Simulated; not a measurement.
# VIr: stress in a strained cell

VIr is deformed so: equal xy, yz and zx engineering shear strains of -2 %. What stress and forces result, by LAPW, PAW and all-electron datasets made for the crystal?

Computed with an electronic-structure code (DFT r²SCAN, scalar-relativistic, unless a step's input says otherwise).

1 further run of the same task is left out (it didn't finish).

### Step 1. The structure to begin with

The structure is tetragonal, space group P4/mmm (No. 123). The conventional cell has a = 2.747 Å, b = 2.747 Å, c = 3.633 Å, α = 90.00°, β = 90.00°, γ = 90.00°. Around V (site symmetry 4/mmm) lie 8 Ir at 2.66 Å and 4 V at 2.75 Å. Ir (site symmetry 4/mmm) is surrounded by 8 V at 2.66 Å and 4 Ir at 2.75 Å.

Coordinates:

```cif
data_structure
_symmetry_space_group_name_H-M 'P4/mmm'
_symmetry_Int_Tables_number 123
_cell_length_a 2.7470
_cell_length_b 2.7470
_cell_length_c 3.6327
_cell_angle_alpha 90.000
_cell_angle_beta 90.000
_cell_angle_gamma 90.000
_cell_volume 27.41
loop_
_atom_site_label
_atom_site_type_symbol
_atom_site_symmetry_multiplicity
_atom_site_Wyckoff_symbol
_atom_site_fract_x
_atom_site_fract_y
_atom_site_fract_z
_atom_site_occupancy
V1 V 1 d 0.50000 0.50000 0.50000 1
Ir1 Ir 1 a 0.00000 0.00000 0.00000 1
```

The file gives the conventional cell by its symmetry; the runs use the cell typed in the input.

Atoms are numbered in the order of the input: V1, Ir2.

### Step 2. After the deformation

Space group P4/mmm before, C2/m after.

### Step 3. Full-potential LAPW

Contents of input.yaml:

```yaml
crystal:
  lattice:
    - [2.7470026334, -0.0274700263, -0.0274700263]
    - [-0.0274700263, 2.7470026334, -0.0274700263]
    - [-0.0363272957, -0.0363272957, 3.63272957]
  atoms:
    - { symbol: V, position: [0.5, 0.5, 0.5] }
    - { symbol: Ir, position: [0.0, 0.0, 0.0] }
kpoints:
  mp_grid: { grid: [13, 13, 10] }
scf:
  occupations: { method: fermi_dirac, width: 0.05 }
hamiltonian:
  xc: r2scan
  pseudopotentials: { kind: all_electron, lapw: { basis_error: 0.0005 } }
output:
  forces: true
  stress: true
  eigenvalues: true
```

Launch:

```sh
> dft run input.yaml --threads 1 --pin off --max-ram 2048MiB --backend cpu --events-out ev --progress --plain --runs-dir out
```

Output, shortened:

```text
LAPW: plane waves up to 8.978 Å⁻¹, error target 5.0e-4 eV per atom; small_component_spin mean_spin; V in spheres of 1.255 Å, 13 of its electrons in bands, Dirac shells []; Ir in spheres of 1.353 Å, 41 of its electrons in bands, Dirac shells []
[...]
Pseudopotentials: kind: all_electron
Pseudopotential: V, LAPW, valence charge 13, Koelling and Harmon's equation, gaussian nucleus
Pseudopotential: Ir, LAPW, valence charge 41, Koelling and Harmon's equation, gaussian nucleus
Functional definition: r2SCAN
[...]
Crystal: 2 atoms, lattice volume = 27.404 Å³
Basis set: ecut = 307.07786664579436 eV, 339 PW (Γ), exchange–correlation at level 3
Bands: 33, of which v1, the nominal top of the filled ones, is band 27 counted from 1 (26 counted from 0)
Symmetry: 4 space group operations
Space group: C2/m (ITA 12), of the structure as read, at distance tolerance 3.0e-5 Å
k-points: 462 of 1690
[...]
SCF iter   1: F=—  HF=-510920.322918 eV  |F-HF|=—  |Δ(HF+E_count)|=         —  Δρ=4.58e-2  dr2=7.05e-1  dr2_τ=1.05e0  ethr=1.30e-3  ⟨swp⟩=2.0  Hψ=98578  notcnv=0
[...]
the basis was enlarged: its passes take 7.8 MiB over the memory plan, 1 of 1 planned eigensolver slots
[...]
SCF iter  10: F=-510919.891899 eV  HF=-510919.891899 eV  |F-HF|=9.90e-9  |Δ(HF+E_count)|=   1.09e-7  Δρ=1.65e-5  dr2=7.68e-8  dr2_τ=4.20e-8  ethr=1.37e-8  ⟨swp⟩=2.0  Hψ=44981  notcnv=0
[...]
SCF converged after 10 iterations
Free energy (F): -510919.891899 eV
[...]
E sigma→0 (E₀):  -510919.883731 eV
Entropy (-TS):   -0.016338 eV (-8.169 meV/atom)
Fermi energy:    24.731939 eV
[...]
--- Forces (eV/Å), atoms counted from 1 ---
  atom   1  V      0.00000000     0.00000000    -0.00000000
  atom   2  Ir    -0.00000000     0.00000000     0.00000000
[...]
--- Stress (GPa, compression-positive) ---
       -1.065681       1.294848       3.210606
        1.294848      -1.065681       3.210606
        3.210606       3.210606      -0.440417
  P = ⅓ Tr σ = -0.8573 GPa (-8.573 kbar)
--- Band table (eV; the first three rows and the last of 462) ---
[...]
```

Run time: 2.7 min. Hardware: 1 thread of Intel Xeon Platinum 8488C (Sapphire Rapids), shared host.

This run gives: pressure -0.86 GPa; no gap.

### Step 4. PAW on the default files

input.yaml, as its differences from that of step 3:

```diff
@@ -14,3 +14,3 @@
   xc: r2scan
-  pseudopotentials: { kind: all_electron, lapw: { basis_error: 0.0005 } }
+  pseudopotentials: { kind: paw }
 output:
@@ -19 +19,2 @@
   eigenvalues: true
+  efg: { contact_densities: true }
```

Launch:

```sh
> dft run input.yaml --threads 1 --pin off --max-ram 2048MiB --backend cpu --events-out ev --progress --plain --runs-dir out
```

Output, shortened:

```text
Ir: output.efg is read without spin–orbit coupling, which moves field gradients at and beside such atoms by some per cent and up to a factor of two; PAW files take it under magnetization.noncollinear and magnetization.spin_orbit
[...]
Pseudopotentials: kind: paw
Pseudopotential: V, paw, valence charge 13, recommended cutoff 500 eV (meta_gga)
Pseudopotential: Ir, paw, valence charge 17, recommended cutoff 500 eV (meta_gga)
[... 1 set-up line as earlier in the session ...]
[...]
Crystal: 2 atoms, lattice volume = 27.404 Å³
Basis set: ecut = 500 eV, 685 PW (Γ), exchange–correlation on 96×96×108 points (64 copies of the dense FFT grid, shifted against one another)
Bands: 19, of which v1, the nominal top of the filled ones, is band 15 counted from 1 (14 counted from 0)
[... 2 set-up lines as earlier in the session ...]
k-points: 462 of 1690
[...]
  atom   1  V      0.00000000     0.00000000     0.00000000
  atom   2  Ir     0.00000000     0.00000000     0.00000000
[...]
--- Stress (GPa, compression-positive) ---
       -1.134763       1.299281       3.213288
        1.299281      -1.134763       3.213288
        3.213281       3.213281      -0.455919
  P = ⅓ Tr σ = -0.9085 GPa (-9.085 kbar)
--- PAW observables at the nuclei: V_zz in 10²¹ V/m², potentials from the cell's mean, atoms counted from 1 ---
  atom   1  V  V_zz =    +1.324146   η = 0.1881   by run symmetry: allowed
            electrostatic potential = -2704.034690 V   contact ρ = 65938.226789 e/Å³
  atom   2  Ir V_zz =   +11.656975   η = 0.2392   by run symmetry: allowed
            electrostatic potential = -15791.917100 V   contact ρ = 11161273.163332 e/Å³
--- Band table (eV; the first three rows and the last of 462) ---
  k-point 0: bands = ["-72.9354", "-45.7616", "-29.2159", "-29.0173", "-29.0066", "-18.4985", "-18.2024", "-18.1935", "11.7292", "15.1045", "15.3437", "18.8982", "19.1356", "20.7335", "21.0492", "22.6603", "23.9139", "24.0962", "24.3232"]
[...]
```

It took 32 s on 1 thread of Intel Xeon Platinum 8488C (Sapphire Rapids), shared host.

This run gives: pressure -0.91 GPa; no gap; Vzz V1 1.32 (η = 0.19), Ir2 11.66 (η = 0.24) (10²¹ V/m²).

### Step 5. Datasets made for this crystal

input.yaml, as its differences from that of step 4:

```diff
@@ -14,3 +14,3 @@
   xc: r2scan
-  pseudopotentials: { kind: paw }
+  pseudopotentials: { kind: all_electron, datasets: crystal }
 output:
```

Launch:

```sh
> dft run input.yaml --threads 1 --pin off --max-ram 2048MiB --backend cpu --events-out ev --progress --plain --runs-dir out
```

Output, shortened:

```text
[...]
band count auto-derived: 21 (N_el = 30.0; filled up to band 15; 19 by the electrons, moments and atoms)
Ir: output.efg is read without spin–orbit coupling, which moves field gradients at and beside such atoms by some per cent and up to a factor of two; PAW files take it under magnetization.noncollinear and magnetization.spin_orbit
[...]
[... 1 set-up line as earlier in the session ...]
Pseudopotential: V, paw, valence charge 13, recommended cutoff 300 eV (normal), Koelling and Harmon's equation, gaussian nucleus
Pseudopotential: Ir, paw, valence charge 17, recommended cutoff 300 eV (normal), Koelling and Harmon's equation, gaussian nucleus
[... 1 set-up line as earlier in the session ...]
[...]
Crystal: 2 atoms, lattice volume = 27.404 Å³
Basis set: ecut = 300 eV, 323 PW (Γ), exchange–correlation on 72×72×90 points (27 copies of the dense FFT grid, shifted against one another)
[...]
  atom   1  V     -0.00000000     0.00000000    -0.00000000
  atom   2  Ir     0.00000000    -0.00000000     0.00000000
[...]
--- Stress (GPa, compression-positive) ---
       -1.075710       1.293905       3.209866
        1.293905      -1.075710       3.209866
        3.209866       3.209866      -0.450219
  P = ⅓ Tr σ = -0.8672 GPa (-8.672 kbar)
--- PAW observables at the nuclei: V_zz in 10²¹ V/m², potentials from the cell's mean, atoms counted from 1 ---
  atom   1  V  V_zz =    +1.395993   η = 0.1742   by run symmetry: allowed
            electrostatic potential = -2704.548526 V   contact ρ = 65958.173727 e/Å³
  atom   2  Ir V_zz =   +11.732400   η = 0.2404   by run symmetry: allowed
            electrostatic potential = -15791.871210 V   contact ρ = 11137039.755168 e/Å³
--- Band table (eV; the first three rows and the last of 462) ---
  k-point 0: bands = ["-69.4813", "-42.3273", "-25.7603", "-25.5614", "-25.5507", "-15.0601", "-14.7673", "-14.7584", "15.1747", "18.5526", "18.7925", "22.3480", "22.5853", "24.1816", "24.4972", "26.1087", "27.3593", "27.5428", "27.7697"]
[...]
```

Run time: 2.3 min. Hardware: 1 thread of Intel Xeon Platinum 8488C (Sapphire Rapids), shared host.

This run gives: pressure -0.87 GPa; no gap; Vzz V1 1.40 (η = 0.17), Ir2 11.73 (η = 0.24) (10²¹ V/m²).

### Step 6. Stress and forces compared

Stress (GPa, compression positive):

```tsv
method	xx	yy	zz	yz	xz	xy
LAPW	-1.07	-1.07	-0.44	3.21	3.21	1.29
PAW	-1.13	-1.13	-0.46	3.21	3.21	1.30
crystal datasets	-1.08	-1.08	-0.45	3.21	3.21	1.29
```

| method | pressure (GPa) | Vzz V1 (10²¹ V/m²) | Vzz Ir2 (10²¹ V/m²) | SCF cycles, all passes | time |
| --- | --- | --- | --- | --- | --- |
| LAPW | -0.86 | – | – | 10 | 2.7 min |
| PAW | -0.91 | 1.32 | 11.66 | 9 | 32 s |
| crystal datasets | -0.87 | 1.40 | 11.73 | 15 | 2.3 min |

### Step 7. Results

| quantity | value |
| --- | --- |
| pressure | LAPW -0.86, PAW -0.91, crystal datasets -0.87 GPa |
| largest shear or deviatoric stress (LAPW) | 3.21 GPa |

In words: The largest part of the stress beyond the pressure is 3.21 GPa in size; the atoms are carried along and not relaxed. No run of the undeformed cell stands beside it, so the pressure holds what the given cell had before the change. PAW: stress within 0.07 GPa of LAPW. Crystal datasets: stress within 0.01 GPa of LAPW. Spin-orbit coupling is left out, though the cell holds Ir; in elements this heavy it can shift bands and gaps by tenths of an eV.
